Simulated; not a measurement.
# C4H10Cl2InN: one molecule under many settings, part 2 of 2

Gaussian basis; the settings change from run to run. The steps go on from the part before.

### Step 7. B97/def2-SVP

Set apart from the defaults: finite nuclei.

Contents of in.yaml:

```yaml
crystal:
  periodic: [false, false, false]
  atoms:
    - {symbol: C, position_ang: [2.371698, 0.077638, -0.587814]}
    - {symbol: C, position_ang: [1.357775, -0.668525, 0.251311]}
    - {symbol: N, position_ang: [0.112490, 0.059126, 0.339478]}
    - {symbol: C, position_ang: [-0.937968, -0.652453, 1.030972]}
    - {symbol: C, position_ang: [-2.244412, 0.108609, 0.977546]}
    - {symbol: In, position_ang: [-0.459000, 1.027054, -1.363800]}
    - {symbol: Cl, position_ang: [-0.506247, 3.333404, -1.517130]}
    - {symbol: Cl, position_ang: [-1.119707, -0.045681, -3.325968]}
    - {symbol: H, position_ang: [2.524158, 1.091239, -0.208521]}
    - {symbol: H, position_ang: [3.336931, -0.431390, -0.600729]}
    - {symbol: H, position_ang: [2.052644, 0.137626, -1.641057]}
    - {symbol: H, position_ang: [1.219887, -1.685596, -0.153927]}
    - {symbol: H, position_ang: [1.757955, -0.795097, 1.268302]}
    - {symbol: H, position_ang: [-1.086852, -1.670039, 0.630944]}
    - {symbol: H, position_ang: [-0.638515, -0.776856, 2.082303]}
    - {symbol: H, position_ang: [-2.631286, 0.167235, -0.052829]}
    - {symbol: H, position_ang: [-3.024146, -0.388141, 1.557379]}
    - {symbol: H, position_ang: [-2.123007, 1.123149, 1.365442]}
basis:
  gaussian: {orbitals: def2-SVP, nuclear_model: gaussian}
hamiltonian: {xc: {name: B97}}
output: {forces: true}
```

Launch:

```console
$ dft run in.yaml --threads 4 --pin off --events-out ev --progress --plain --max-ram 66560MiB --backend cpu
```

The program printed, shortened:

```text
Functional definition: B97
  name "B97"
  cite "Becke, J. Chem. Phys. 107, 8554 (1997) doi:10.1063/1.475007"
[...]
      + integral(e_c_pw_opposite_spin*poly(b97_u_opposite, cos0, cos1, cos2))
1903 factors; integrals over basis functions are off by at most 1.4e-3 eV
[...]
mean field -36006.25737376 eV, -1323.2055525677 hartree, gradient 4.5e-5 eV, S^2 0.000000; 0 other end points of the search recorded, 0 dependent functions left out
[...]
reference -36006.25740890 eV, -1323.2055538593 hartree; 48, 48 occupied and 134, 134 virtual orbitals, 1903 factors
Total energy: -36006.25740890 eV, -1323.2055538593 hartree
Atom 0 at     2.371698     0.077638    -0.587814 Å, force     0.099165    -0.046999    -0.033514 eV/Å
Atom 1 at     1.357775    -0.668525     0.251311 Å, force    -0.018009     0.120027     0.004965 eV/Å
[...]
Atom 8 at     2.524158     1.091239    -0.208521 Å, force     0.072325     0.328302     0.115338 eV/Å
Atom 9 at     3.336931    -0.431390    -0.600729 Å, force     0.340647    -0.157607    -0.015091 eV/Å
Atom 10 at     2.052644     0.137626    -1.641057 Å, force    -0.068747     0.033101    -0.295732 eV/Å
Atom 11 at     1.219887    -1.685596    -0.153927 Å, force    -0.004683    -0.351265    -0.106578 eV/Å
Atom 12 at     1.757955    -0.795097     1.268302 Å, force     0.147983    -0.077274     0.310994 eV/Å
Atom 13 at    -1.086852    -1.670039     0.630944 Å, force    -0.065205    -0.350849    -0.085384 eV/Å
Atom 14 at    -0.638515    -0.776856     2.082303 Å, force     0.070686    -0.076262     0.337409 eV/Å
Atom 15 at    -2.631286     0.167235    -0.052829 Å, force    -0.124684     0.033137    -0.276941 eV/Å
Atom 16 at    -3.024146    -0.388141     1.557379 Å, force    -0.281368    -0.153114     0.196114 eV/Å
Atom 17 at    -2.123007     1.123149     1.365442 Å, force     0.016429     0.328618     0.133556 eV/Å
Dipole moment:     0.190735    -0.442993     0.573430 e Å
```

Run time: 9.5 s. Hardware: 4 threads of AMD EPYC 7R13, shared host; peak memory 0.76 GiB.

Largest force 0.698 eV/Å, dipole 3.60 D.

### Step 8. CCSD/STO-3G

Set apart from the defaults: multiplicity 3, coordinates scaled by 0.96, finite nuclei, relativity set to scalar, the search for lower states set to light.

Contents of in.yaml:

```yaml
crystal:
  periodic: [false, false, false]
  atoms:
    - {symbol: C, position_ang: [2.276830, 0.074532, -0.564301]}
    - {symbol: C, position_ang: [1.303464, -0.641784, 0.241259]}
    - {symbol: N, position_ang: [0.107991, 0.056761, 0.325899]}
    - {symbol: C, position_ang: [-0.900450, -0.626355, 0.989733]}
    - {symbol: C, position_ang: [-2.154635, 0.104265, 0.938444]}
    - {symbol: In, position_ang: [-0.440640, 0.985972, -1.309248]}
    - {symbol: Cl, position_ang: [-0.485997, 3.200068, -1.456445]}
    - {symbol: Cl, position_ang: [-1.074919, -0.043854, -3.192929]}
    - {symbol: H, position_ang: [2.423192, 1.047590, -0.200180]}
    - {symbol: H, position_ang: [3.203454, -0.414135, -0.576700]}
    - {symbol: H, position_ang: [1.970538, 0.132121, -1.575415]}
    - {symbol: H, position_ang: [1.171091, -1.618173, -0.147770]}
    - {symbol: H, position_ang: [1.687637, -0.763293, 1.217570]}
    - {symbol: H, position_ang: [-1.043378, -1.603238, 0.605706]}
    - {symbol: H, position_ang: [-0.612974, -0.745782, 1.999011]}
    - {symbol: H, position_ang: [-2.526034, 0.160546, -0.050716]}
    - {symbol: H, position_ang: [-2.903180, -0.372615, 1.495083]}
    - {symbol: H, position_ang: [-2.038087, 1.078223, 1.310824]}
basis:
  gaussian: {orbitals: STO-3G, nuclear_model: gaussian}
magnetization: {spin_polarized: true, initial_magnetization: 2}
hamiltonian: {xc: {name: HF}, pseudopotentials: {relativity: scalar}}
correlation: {method: ccsd}
scf: {lower_state_search: light}
```

The command is unchanged.

The program printed, shortened:

```text
Functional definition: HF
  name "HF"
  cite "Fock, Z. Phys. 61, 126 (1930) doi:10.1007/BF01340294"
  parent pbe
[...]
1068 factors; integrals over basis functions are off by at most 6.4e-5 eV
[...]
mean field -187747.88660037 eV, -6899.6075724754 hartree, gradient 2.4e-6 eV, S^2 2.020776; 7 other end points of the search recorded, 0 dependent functions left out
determinant -187747.88660037 eV, -6899.6075724754 hartree, with singles and doubles -187756.90680169 eV, -6899.9390587597 hartree
determinant -187747.34833093 eV, -6899.5877914384 hartree, with singles and doubles -187756.36191941 eV, -6899.9190347052 hartree
determinant -187744.65057706 eV, -6899.4886508120 hartree, with singles and doubles -187754.11358730 eV, -6899.8364100243 hartree
determinant -187747.88660037 eV, -6899.6075724754 hartree, with singles and doubles -187756.90731500 eV, -6899.9390776235 hartree
determinant -187747.34833093 eV, -6899.5877914384 hartree, with singles and doubles -187756.36246638 eV, -6899.9190548060 hartree
33 core orbitals not correlated: weight in the atoms' cores, before any rotation towards them, 1.000 or more for the frozen orbitals, at most 0.000 for the correlated occupied ones
reference -187747.88660037 eV, -6899.6075724754 hartree; 30, 28 occupied and 17, 19 virtual orbitals, 1068 factors
second order -6.81524411 eV of doubles, -0.00000000 eV of singles
cycle   1  -9.02071135 eV  change    3.3e-6 eV  update   3.5e-6
Total energy: -187756.90731172 eV, -6899.9390775028 hartree
Relativity: scalar
```

Run time: 26 s. Hardware: 4 threads of AMD EPYC 7R13, shared host; peak memory 0.45 GiB.

⟨S²⟩ 2.021, T1 0.010.

### Step 9. wB97M-V/ANO-RCC-VTZP

Contents of in.yaml:

```yaml
crystal:
  periodic: [false, false, false]
  atoms:
    - {symbol: C, position_ang: [2.371698, 0.077638, -0.587814]}
    - {symbol: C, position_ang: [1.357775, -0.668525, 0.251311]}
    - {symbol: N, position_ang: [0.112490, 0.059126, 0.339478]}
    - {symbol: C, position_ang: [-0.937968, -0.652453, 1.030972]}
    - {symbol: C, position_ang: [-2.244412, 0.108609, 0.977546]}
    - {symbol: In, position_ang: [-0.459000, 1.027054, -1.363800]}
    - {symbol: Cl, position_ang: [-0.506247, 3.333404, -1.517130]}
    - {symbol: Cl, position_ang: [-1.119707, -0.045681, -3.325968]}
    - {symbol: H, position_ang: [2.524158, 1.091239, -0.208521]}
    - {symbol: H, position_ang: [3.336931, -0.431390, -0.600729]}
    - {symbol: H, position_ang: [2.052644, 0.137626, -1.641057]}
    - {symbol: H, position_ang: [1.219887, -1.685596, -0.153927]}
    - {symbol: H, position_ang: [1.757955, -0.795097, 1.268302]}
    - {symbol: H, position_ang: [-1.086852, -1.670039, 0.630944]}
    - {symbol: H, position_ang: [-0.638515, -0.776856, 2.082303]}
    - {symbol: H, position_ang: [-2.631286, 0.167235, -0.052829]}
    - {symbol: H, position_ang: [-3.024146, -0.388141, 1.557379]}
    - {symbol: H, position_ang: [-2.123007, 1.123149, 1.365442]}
basis:
  gaussian: {orbitals: ANO-RCC-VTZP}
hamiltonian: {xc: {name: wB97M-V}}
```

Launch:

```console
$ dft run in.yaml --threads 4 --pin off --events-out ev --progress --plain --max-ram 66560MiB --backend cuda --devices 0, --max-vram 37GiB
```

The program printed, shortened:

```text
Functional definition: wB97M-V
  name "wB97M-V"
  cite "Mardirossian & Head-Gordon, J. Chem. Phys. 144, 214110 (2016) doi:10.1063/1.4952647"
  cite "Becke, J. Chem. Phys. 107, 8554 (1997) doi:10.1063/1.475007"
  cite "Vydrov & Van Voorhis, J. Chem. Phys. 133, 244103 (2010) doi:10.1063/1.3521275"
  # Of w^i u^j: cxij and so on, Table III.
[...]
  gx(w, u) = 1 - cx + cx01*u + cx10*w
  gss(w, u) = css00 + css04*u^4 + css10*w + css20*w^2 + css43*w^4*u^3
  gos(w, u) = cos00 + cos10*w + (cos20 + cos21*u)*w^2 + (cos60 + cos61*u)*w^6
[...]
      + integral(e_c_pw_mod_opposite_spin*gos(b97_w_opposite, b97_u_opposite)) + vv10(b, c)
3040 factors; their error is unknown
715 factors; integrals over basis functions are off by at most 8.4e-6 eV
[...]
mean field -190944.64801208 eV, -7017.0863875131 hartree, gradient 5.8e-5 eV, S^2 0.000000; 0 other end points of the search recorded, 0 dependent functions left out
reference -190944.64813160 eV, -7017.0863919051 hartree; 62, 62 occupied and 364, 364 virtual orbitals, 3040 factors
Total energy: -190944.64813160 eV, -7017.0863919051 hartree
Relativity: scalar
```

Run time: 17 s. Hardware: 1 × H100 (card shared with other runs) with 4 threads of AMD EPYC 7R13, shared host; peak host memory 1.4 GiB.

### Step 10. RPBE/def2-SVPD

This run has charge +1, multiplicity 2, density fitting with def2-universal-jkfit, D3(BJ) with three-body dispersion, high accuracy, the search for lower states set to off.

in.yaml, as its differences from that of step 9:

```diff
@@ -22,3 +22,7 @@
 basis:
-  gaussian: {orbitals: ANO-RCC-VTZP}
-hamiltonian: {xc: {name: wB97M-V}}
+  gaussian: {orbitals: def2-SVPD, fitting: {mean_field: def2-universal-jkfit}}
+total_charge: 1
+magnetization: {spin_polarized: true, initial_magnetization: 1}
+hamiltonian: {xc: {name: RPBE}, dispersion: d3bjatm}
+accuracy: high
+scf: {lower_state_search: off}
```

Launch:

```console
$ dft run in.yaml --threads 4 --pin off --events-out ev --progress --plain --max-ram 66560MiB --backend cpu
```

The program printed, shortened:

```text
Functional definition: RPBE
  name "RPBE"
  cite "Hammer, Hansen & Nørskov, Phys. Rev. B 59, 7413 (1999) doi:10.1103/PhysRevB.59.7413"
  cite "Perdew, Burke & Ernzerhof, Phys. Rev. Lett. 77, 3865 (1996) doi:10.1103/PhysRevLett.77.3865"
[...]
1031 factors; integrals over basis functions are off by at most 2.3e-1 eV
[...]
mean field -36002.91258640 eV, -1323.0826338997 hartree, gradient 3.7e-8 eV, S^2 0.753578; 0 other end points of the search recorded, 0 dependent functions left out
reference -36002.91259240 eV, -1323.0826341199 hartree; 48, 47 occupied and 218, 219 virtual orbitals, 1031 factors
Total energy: -36005.71647227 eV, -1323.1856748047 hartree
Checks for a lower state left out: stability, starts, cluster_reference, orbital_swaps, neighbouring_geometries, increment
```

Run time: 9.5 s. Hardware: 4 threads of AMD EPYC 7R13, shared host; peak memory 0.65 GiB.

⟨S²⟩ 0.754.

### Step 11. All runs side by side

| level | charge | multiplicity | geometry | functions | energy (eV) | time |
| --- | --- | --- | --- | --- | --- | --- |
| r2SCAN0/ANO-RCC-VTZP | 0 | 1 | scaled | 426 | -190953.242 | 11 s |
| CAM-B3LYP/def2-TZVPP | 0 | 1 | relaxed | 429 | -36023.238 | 11 s |
| r2SCAN50/def2-mTZVPP | 0 | 1 | relaxed | 240 | -36019.408 | 21 s |
| B2GP-PLYP/def2-mTZVP | 0 | 1 | relaxed | 205 | -35997.080 | 24 s |
| wB97X-V/def2-SVPD | 1 | 2 | relaxed, point charge | 266 | -35999.936 | 2.9 min |
| B97/def2-SVP | 0 | 1 | relaxed | 182 | -36006.257 | 9.5 s |
| CCSD/STO-3G | 0 | 3 | scaled | 80 | -187756.907 | 26 s |
| wB97M-V/ANO-RCC-VTZP | 0 | 1 | relaxed | 426 | -190944.648 | 17 s |
| RPBE/def2-SVPD | 1 | 2 | relaxed | 266 | -36005.716 | 9.5 s |

### Step 12. Results

This closing draws on all 2 parts.

| quantity | value |
| --- | --- |
| runs | 9 |
| quickest | B97/def2-SVP, 9.5 s |
| slowest | wB97X-V/def2-SVPD, 2.9 min |
| spread of total energies, same state and geometry | 154947.6 eV |
| dipole, same state and geometry | 3.60 to 3.89 D |

What this shows: Run time spans a factor of 18, from B97/def2-SVP to wB97X-V/def2-SVPD. The jobs differ in tasks and options as well as level. The totals spread over 154948 eV; they can't be compared across methods or bases. Some of these runs are scalar-relativistic and others not, which shifts the totals of all-electron atoms past neon by several eV an atom and more; core potentials, where a basis has them, take the core out of the total altogether. At the PBE0-D4/def2-TZVP geometry and in the same state, the sound runs without point charges leave forces up to 0.70 eV/Å (B97/def2-SVP). At that geometry and state the dipole changes by 8 % between the lowest and highest value.
